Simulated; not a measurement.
# Ionisation of Tc: one atom, several choices of relativity

Aim: the ionisation energy of Tc ([Kr] 4d5 5s2) to Tc⁺ ([Kr] 4d5 5s1) for each choice of relativity, and which comes nearest the tabulated value.

Program: a radial shooting solver on a logarithmic mesh, Libxc functionals. Level of theory: Kohn-Sham, PBE, spin-unpolarised, spherical densities. These are calculated values, not measurements, unless marked.

## (1) Starting point

```
element       : technetium (Z = 43)
charge        : 0
electrons     : 43
configuration : [Kr] 4d5 5s2
ion           : Tc⁺, [Kr] 4d5 5s1
choices       : non-relativistic; scalar-relativistic; Dirac, 2j+1 shares; Dirac, low j first; scalar-relativistic, finite nucleus; Dirac, 2j+1 shares, finite nucleus; Dirac, c × 0.75; Dirac, c × 10; Dirac, c × 3
```

## (2) non-relativistic: Tc

Input:

```text
Z 43
configuration [Kr] 4d5 5s2
relativity non-relativistic
functional pbe,pbe
spin unpolarised
nucleus point
```

## (3) non-relativistic: Tc⁺

Input:

```text
Z 43
configuration [Kr] 4d5 5s1
relativity non-relativistic
functional pbe,pbe
spin unpolarised
nucleus point
```

## (4) scalar-relativistic: Tc

Input:

```text
Z 43
configuration [Kr] 4d5 5s2
relativity scalar-relativistic
functional pbe,pbe
spin unpolarised
nucleus point
c 137.035999084
```

## (5) scalar-relativistic: Tc⁺

Input:

```text
Z 43
configuration [Kr] 4d5 5s1
relativity scalar-relativistic
functional pbe,pbe
spin unpolarised
nucleus point
c 137.035999084
```

## (6) Dirac, 2j+1 shares: Tc

Input:

```text
Z 43
configuration [Kr] 4d5 5s2
relativity Dirac
functional pbe,pbe
spin unpolarised
j_filling average
nucleus point
c 137.035999084
```

## (7) Dirac, 2j+1 shares: Tc⁺

Input: that of step 6 with these lines changed.

```diff
@@ -1,3 +1,3 @@
 Z 43
-configuration [Kr] 4d5 5s2
+configuration [Kr] 4d5 5s1
 relativity Dirac
```

## (8) Dirac, low j first: Tc

Input:

```text
Z 43
configuration [Kr] 4d5 5s2
relativity Dirac
functional pbe,pbe
spin unpolarised
j_filling energy
nucleus point
c 137.035999084
```

## (9) Dirac, low j first: Tc⁺

Input: that of step 8 with these lines changed.

```diff
@@ -1,3 +1,3 @@
 Z 43
-configuration [Kr] 4d5 5s2
+configuration [Kr] 4d5 5s1
 relativity Dirac
```

## (10) scalar-relativistic, finite nucleus: Tc

Input:

```text
Z 43
configuration [Kr] 4d5 5s2
relativity scalar-relativistic
functional pbe,pbe
spin unpolarised
nucleus finite rms 4.4112 fm
c 137.035999084
```

## (11) scalar-relativistic, finite nucleus: Tc⁺

Input: that of step 10 with these lines changed.

```diff
@@ -1,3 +1,3 @@
 Z 43
-configuration [Kr] 4d5 5s2
+configuration [Kr] 4d5 5s1
 relativity scalar-relativistic
```

## (12) Dirac, 2j+1 shares, finite nucleus: Tc

Input:

```text
Z 43
configuration [Kr] 4d5 5s2
relativity Dirac
functional pbe,pbe
spin unpolarised
j_filling average
nucleus finite rms 4.4112 fm
c 137.035999084
```

## (13) Dirac, 2j+1 shares, finite nucleus: Tc⁺

Input: that of step 12 with these lines changed.

```diff
@@ -1,3 +1,3 @@
 Z 43
-configuration [Kr] 4d5 5s2
+configuration [Kr] 4d5 5s1
 relativity Dirac
```

## (14) Dirac, c × 0.75: Tc

Input:

```text
Z 43
configuration [Kr] 4d5 5s2
relativity Dirac
functional pbe,pbe
spin unpolarised
j_filling average
nucleus point
c 102.777
```

## (15) Dirac, c × 0.75: Tc⁺

Input: that of step 14 with these lines changed.

```diff
@@ -1,3 +1,3 @@
 Z 43
-configuration [Kr] 4d5 5s2
+configuration [Kr] 4d5 5s1
 relativity Dirac
```

## (16) Dirac, c × 10: Tc

Input:

```text
Z 43
configuration [Kr] 4d5 5s2
relativity Dirac
functional pbe,pbe
spin unpolarised
j_filling average
nucleus point
c 1370.35999
```

## (17) Dirac, c × 10: Tc⁺

Input: that of step 16 with these lines changed.

```diff
@@ -1,3 +1,3 @@
 Z 43
-configuration [Kr] 4d5 5s2
+configuration [Kr] 4d5 5s1
 relativity Dirac
```

## (18) Dirac, c × 3: Tc

Input:

```text
Z 43
configuration [Kr] 4d5 5s2
relativity Dirac
functional pbe,pbe
spin unpolarised
j_filling average
nucleus point
c 411.108
```

## (19) Dirac, c × 3: Tc⁺

Input: that of step 18 with these lines changed.

```diff
@@ -1,3 +1,3 @@
 Z 43
-configuration [Kr] 4d5 5s2
+configuration [Kr] 4d5 5s1
 relativity Dirac
```

**Question.** What will these runs give? Wanted: for each run, relativity; E(Tc); Δ-SCF; −ε(HOMO); <r> HOMO; error.

The runs gave:

```tsv
relativity	E(Tc) (hartree)	Δ-SCF (eV)	−ε(HOMO) (eV)	<r> HOMO (bohr)	error (eV)
non-relativistic	-4206.25537	7.809	4.789	3.407	+0.69
scalar-relativistic	-4285.59229	8.154	5.043	3.300	+1.03
Dirac, 2j+1 shares	-4286.27089	8.154	5.043	3.301	+1.03
Dirac, low j first	-4286.29186	8.135	5.027	3.305	+1.02
scalar-relativistic, finite nucleus	-4285.52774	8.153	5.043	3.300	+1.03
Dirac, 2j+1 shares, finite nucleus	-4286.20622	8.154	5.043	3.301	+1.03
Dirac, c × 0.75	-4354.41698	8.468	5.281	3.213	+1.35
Dirac, c × 10	-4207.01787	7.812	4.791	3.406	+0.69
Dirac, c × 3	-4214.76805	7.845	4.815	3.396	+0.73
```

What this shows: The NIST Atomic Spectra Database lists 7.119 eV (measured). Nearest is non-relativistic (+0.69 eV off), farthest Dirac, 2j+1 shares (+1.03 eV). A non-relativistic run comes nearest only by cancelling errors. Runs with a scaled speed of light are not ranked. The ionisation energies span 0.66 eV, the total energies of Tc 4032 eV (scaled speeds of light included): most of the change in the total cancels in the difference. From the non-relativistic level to Dirac, 2j+1 shares, finite nucleus the 1s level goes from -20319 to -20858 eV and the ionisation energy moves by +0.34 eV. Levels marked c × scale the speed of light and are no model of nature. Spin polarisation and multiplet splitting of open shells are left out at every level.

**Sources of the measured values.**

NIST Atomic Spectra Database reports: ionisation energy of Tc 7.11938 eV.

Timing: 18 timed runs behind this took 0.12 to 0.18 s of wall time each (median 0.17 s), on one thread (processor not recorded).
